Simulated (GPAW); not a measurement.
# KPbO3 (Pm-3m) in GPAW: a series of runs, part 2 of 2

GPAW 26.7.0. Earlier steps stand in the parts before.

## 3. Single point, TB-mBJ

The input, run.py:

```python
from ase import Atoms
from ase.dft.bandgap import bandgap
from ase.io import write
from gpaw import GPAW, PW

atoms = Atoms(['Pb', 'K', 'O', 'O', 'O'],
              cell=[[4.360784, 0.0, 0.0],
                    [0.0, 4.360784, 0.0],
                    [0.0, 0.0, 4.360784]],
              scaled_positions=[[0.5, 0.5, 0.5],
                                [0.0, 0.0, 0.0],
                                [0.0, 0.5, 0.5],
                                [0.5, 0.0, 0.5],
                                [0.5, 0.5, 0.0]],
              pbc=True)

calc = GPAW(mode=PW(800),
            xc='TB09',
            kpts={'size': (6, 6, 6), 'gamma': True},
            occupations={'name': 'fermi-dirac', 'width': 0.05},
            nbands=35,
            convergence={'density': 1e-05, 'energy': 1e-05},
            eigensolver='cg',
            maxiter=150,
            txt='gpaw.txt')
atoms.calc = calc
energy = atoms.get_potential_energy()
calc.write('gs.gpw')
write('result.traj', atoms)
print('Fermi level:', round(calc.get_fermi_level(), 4), 'eV')
print(f'Gap: {bandgap(calc)[0]:.4f} eV, direct: {bandgap(calc, direct=True)[0]:.4f} eV')
```

Potentials or basis: GPAW PAW data sets for LDA (gpaw-data 1.2.1), pw.

Launch:

```bash
> OMP_NUM_THREADS=1 python run.py
```

gpaw.txt:

```text
___ ___ ___ _ _ _
 |   |   |_  | | | |
 | | | | | . | | | |
 |__ |  _|___|_____|  26.7.0
 |___|_|

Input parameters:
  convergence: {density: 1e-05,
                energy: 1e-05}
  eigensolver: cg
  kpts: {gamma: True,
         size: (6, 6, 6)}
  maxiter: 150
  mode: {ecut: 800.0,
         name: pw}
  nbands: 35
  occupations: {name: fermi-dirac,
                width: 0.05}
  xc: TB09

System changes: positions, numbers, cell, pbc, initial_charges, initial_magmoms

Initialize ...

species:
  Pb:
    name:    Lead
    Z:       82.0
    valence: 14
    core:    68
    charge:  0.0  # [|e|]
    compensation charges:
      type: gauss
      rc: 0.38  # [Å]
      lmax: 2
    cutoffs:
      filter: 2.36  # [Å]
      core: 2.43  # [Å]
    projectors
    | kind |    occ | energy [eV] | rcut [Å] |
    |------|--------|-------------|----------|
    |   6s |  2.000 |     -12.249 |    1.259 |
    |   6p |  2.000 |      -3.713 |    1.275 |
    |   5d | 10.000 |     -21.326 |    1.217 |
    |    s |        |      14.962 |    1.259 |
    |    p |        |      23.498 |    1.275 |
    |    d |        |       5.885 |    1.217 |

    Using partial waves for Pb as LCAO basis

  K:
    name:    Potassium
    Z:       19.0
    valence: 9
    core:    10
    charge:  0.0  # [|e|]
    compensation charges:
      type: gauss
      rc: 0.35  # [Å]
      lmax: 2
    cutoffs:
      filter: 1.91  # [Å]
      core: 1.27  # [Å]
    projectors
    | kind |    occ | energy [eV] | rcut [Å] |
    |------|--------|-------------|----------|
    |   3s |  2.000 |     -35.177 |    1.122 |
    |   4s |  1.000 |      -2.428 |    1.122 |
    |   3p |  6.000 |     -18.839 |    1.106 |
    |    p |        |       8.373 |    1.106 |
    |    d |        |       0.000 |    0.937 |

    Using partial waves for K as LCAO basis

  O:
    name:    Oxygen
    Z:       8.0
    valence: 6
    core:    2
    charge:  0.0  # [|e|]
    compensation charges:
      type: gauss
      rc: 0.21  # [Å]
      lmax: 2
    cutoffs:
      filter: 1.17  # [Å]
      core: 0.83  # [Å]
    projectors
    | kind |    occ | energy [eV] | rcut [Å] |
    |------|--------|-------------|----------|
    |   2s |  2.000 |     -23.752 |    0.688 |
    |   2p |  4.000 |      -9.195 |    0.598 |
    |    s |        |       3.459 |    0.688 |
    |    p |        |      18.016 |    0.598 |
    |    d |        |       0.000 |    0.619 |

    Using partial waves for O as LCAO basis

Reference energy: -589395.327821  # eV

Spin-paired calculation

Convergence criteria:
 Maximum [total energy] change in last 3 cyles: 1e-05 eV / valence electron
 Maximum integral of absolute [dens]ity change: 1e-05 electrons / valence electron
 Maximum integral of absolute [eigenst]ate change: 4e-08 eV^2 / valence electron
 Maximum number of scf [iter]ations: 150
 (Square brackets indicate name in SCF output, whereas a 'c' in
 the SCF output indicates the quantity has converged.)

Symmetries present (total): 48

  ( 1  0  0)  ( 1  0  0)  ( 1  0  0)  ( 1  0  0)  ( 1  0  0)  ( 1  0  0)
  ( 0  1  0)  ( 0  1  0)  ( 0  0  1)  ( 0  0  1)  ( 0  0 -1)  ( 0  0 -1)
  ( 0  0  1)  ( 0  0 -1)  ( 0  1  0)  ( 0 -1  0)  ( 0  1  0)  ( 0 -1  0)

  ( 1  0  0)  ( 1  0  0)  ( 0  1  0)  ( 0  1  0)  ( 0  1  0)  ( 0  1  0)
  ( 0 -1  0)  ( 0 -1  0)  ( 1  0  0)  ( 1  0  0)  ( 0  0  1)  ( 0  0  1)
  ( 0  0  1)  ( 0  0 -1)  ( 0  0  1)  ( 0  0 -1)  ( 1  0  0)  (-1  0  0)

  ( 0  1  0)  ( 0  1  0)  ( 0  1  0)  ( 0  1  0)  ( 0  0  1)  ( 0  0  1)
  ( 0  0 -1)  ( 0  0 -1)  (-1  0  0)  (-1  0  0)  ( 1  0  0)  ( 1  0  0)
  ( 1  0  0)  (-1  0  0)  ( 0  0  1)  ( 0  0 -1)  ( 0  1  0)  ( 0 -1  0)

  ( 0  0  1)  ( 0  0  1)  ( 0  0  1)  ( 0  0  1)  ( 0  0  1)  ( 0  0  1)
  ( 0  1  0)  ( 0  1  0)  ( 0 -1  0)  ( 0 -1  0)  (-1  0  0)  (-1  0  0)
  ( 1  0  0)  (-1  0  0)  ( 1  0  0)  (-1  0  0)  ( 0  1  0)  ( 0 -1  0)

  ( 0  0 -1)  ( 0  0 -1)  ( 0  0 -1)  ( 0  0 -1)  ( 0  0 -1)  ( 0  0 -1)
  ( 1  0  0)  ( 1  0  0)  ( 0  1  0)  ( 0  1  0)  ( 0 -1  0)  ( 0 -1  0)
  ( 0  1  0)  ( 0 -1  0)  ( 1  0  0)  (-1  0  0)  ( 1  0  0)  (-1  0  0)

  ( 0  0 -1)  ( 0  0 -1)  ( 0 -1  0)  ( 0 -1  0)  ( 0 -1  0)  ( 0 -1  0)
  (-1  0  0)  (-1  0  0)  ( 1  0  0)  ( 1  0  0)  ( 0  0  1)  ( 0  0  1)
  ( 0  1  0)  ( 0 -1  0)  ( 0  0  1)  ( 0  0 -1)  ( 1  0  0)  (-1  0  0)

  ( 0 -1  0)  ( 0 -1  0)  ( 0 -1  0)  ( 0 -1  0)  (-1  0  0)  (-1  0  0)
  ( 0  0 -1)  ( 0  0 -1)  (-1  0  0)  (-1  0  0)  ( 0  1  0)  ( 0  1  0)
  ( 1  0  0)  (-1  0  0)  ( 0  0  1)  ( 0  0 -1)  ( 0  0  1)  ( 0  0 -1)

  (-1  0  0)  (-1  0  0)  (-1  0  0)  (-1  0  0)  (-1  0  0)  (-1  0  0)
  ( 0  0  1)  ( 0  0  1)  ( 0  0 -1)  ( 0  0 -1)  ( 0 -1  0)  ( 0 -1  0)
  ( 0  1  0)  ( 0 -1  0)  ( 0  1  0)  ( 0 -1  0)  ( 0  0  1)  ( 0  0 -1)

216 k-points: 6 x 6 x 6 Monkhorst-Pack grid + [1/12,1/12,1/12]
20 k-points in the irreducible part of the Brillouin zone
       k-points in crystal coordinates                weights
   0:     0.00000000    0.00000000    0.00000000          1/216
   1:     0.16666667    0.00000000    0.00000000          6/216
   2:     0.16666667    0.16666667    0.00000000         12/216
   3:     0.16666667    0.16666667    0.16666667          8/216
   4:     0.33333333    0.00000000    0.00000000          6/216
   5:     0.33333333    0.16666667    0.00000000         24/216
   6:     0.33333333    0.16666667    0.16666667         24/216
   7:     0.33333333    0.33333333    0.00000000         12/216
   8:     0.33333333    0.33333333    0.16666667         24/216
   9:     0.33333333    0.33333333    0.33333333          8/216
          ...
  19:     0.50000000    0.50000000    0.50000000          1/216

Wave functions: Plane wave expansion
  Cutoff energy: 800.000 eV
  Number of coefficients (min, max): 4220, 4337
  Pulay-stress correction: 0.000000 eV/Ang^3 (de/decut=0.000000)
  Using FFTW library
  ScaLapack parameters: grid=1x1, blocksize=None
  Wavefunction extrapolation:
    Improved wavefunction reuse through dual PAW basis

Occupation numbers: Fermi-Dirac:
  width: 0.0500  # eV

Eigensolver
   CG(niter=4, rtol=3.0e-01)

Densities:
  Coarse grid: 30*30*30 grid
  Fine grid: 60*60*60 grid
  Total Charge: 0.000000

Density mixing:
  Method: separate
  Backend: msr1
  Linear mixing parameter: 0.05
  old densities: 10
  Width of damping distribution: 1.1
  Damping of long wavelength oscillations: 20

Hamiltonian:
  XC and Coulomb potentials evaluated on a 60*60*60 grid
  Using the TB09 Exchange-Correlation functional
  External potential:
    NoExternalPotential

XC parameters: TB09 with 2 nearest neighbor stencil

Number of atoms: 5
Number of atomic orbitals: 26
Number of bands in calculation: 35
Number of valence electrons: 41
Bands to converge: occupied

... initialized

Initializing position-dependent things.

Density initialized from atomic densities
Creating initial wave functions:
  26 bands from LCAO basis set
  9 bands from random numbers

    .----------.
   /|          |
  / |          |
 *  |          |
 | O|   Pb     |
 |  .----------.
 | /   OO     /
 |/          /
 K----------*

Atomic positions and initial magnetic moments

Positions:
   0 Pb     2.180392    2.180392    2.180392    ( 0.0000,  0.0000,  0.0000)
   1 K      0.000000    0.000000    0.000000    ( 0.0000,  0.0000,  0.0000)
   2 O      0.000000    2.180392    2.180392    ( 0.0000,  0.0000,  0.0000)
   3 O      2.180392    0.000000    2.180392    ( 0.0000,  0.0000,  0.0000)
   4 O      2.180392    2.180392    0.000000    ( 0.0000,  0.0000,  0.0000)

Unit cell:
           periodic     x           y           z      points  spacing
  1. axis:    yes    4.360784    0.000000    0.000000    30     0.1454
  2. axis:    yes    0.000000    4.360784    0.000000    30     0.1454
  3. axis:    yes    0.000000    0.000000    4.360784    30     0.1454

  Lengths:   4.360784   4.360784   4.360784
  Angles:   90.000000  90.000000  90.000000

Effective grid spacing dv^(1/3) = 0.1454

iter:   1 11682.127796
iter:   2 11693.760684   +1.60  -0.92
iter:   3 11694.935201   +0.83  -0.98
iter:   4 11695.227179   +0.22  -1.13
iter:   5 11699.923355   -0.42  -1.14
iter:   6 11705.911427   -0.33  -1.38
iter:   7 11711.459356   -0.83  -1.68
iter:   8 11713.469974   -1.22  -1.99
iter:   9 11713.869792   -1.87  -2.09
iter:  10 11712.933919   -2.01  -2.22
[... 43 further cycles ...]
iter:  54 11716.705165   -5.91  -4.57
iter:  55 11716.705457   -6.35  -4.49
iter:  56 11716.707247   -7.00  -5.03c
iter:  57 11716.705770   -7.41c -5.18c
iter:  58 11716.705087   -7.53c -5.32c
iter:  59 11716.704917   -7.30  -5.24c
iter:  60 11716.703702   -8.04c -5.57c
iter:  61 11716.704748   -8.13c -5.46c
iter:  62 11716.704357   -7.95c -5.52c
iter:  63 11716.704357c  -8.81c -6.05c

Converged after 63 iterations.

Dipole moment: (-0.000000, -0.000000, -0.000000) |e|*Ang

Energy contributions relative to reference atoms: (reference = -589395.327821)

Kinetic:        +79.046513
Potential:      -60.015067
External:        +0.000000
XC:            +11701.013182
Entropy (-ST):   -0.063369
Local:           -3.308587
SIC:             +0.000000
--------------------------
Free energy:   +11716.672672
Extrapolated:  +11716.704357

Showing only first 2 kpts
 Kpt  Band  Eigenvalues  Occupancy
  0    18      3.12662    1.99988
  0    19      3.22200    1.99917
  0    20      3.22200    1.99917
  0    21      3.22200    1.99917

  1    18      3.11060    1.99991
  1    19      3.20202    1.99945
  1    20      3.20202    1.99945
  1    21      4.49815    0.00000

Fermi level: 3.61153

No gap
No difference between direct/indirect transitions
Writing to gs.gpw (mode='')
```

Wall time 6.1 min (1 thread of Arm Neoverse V2, shared host); peak memory 0.43 GiB.

Results:

```yaml
Band_gap_on_the_k_mesh: none (metal or under the smearing width)
```

Caveat: a model potential gives levels but no total energy; an odd number of electrons without spin polarisation forces a metal; a magnetic or distorted state may lie lower. The run has no spin-orbit coupling, so splittings on Pb are missing.
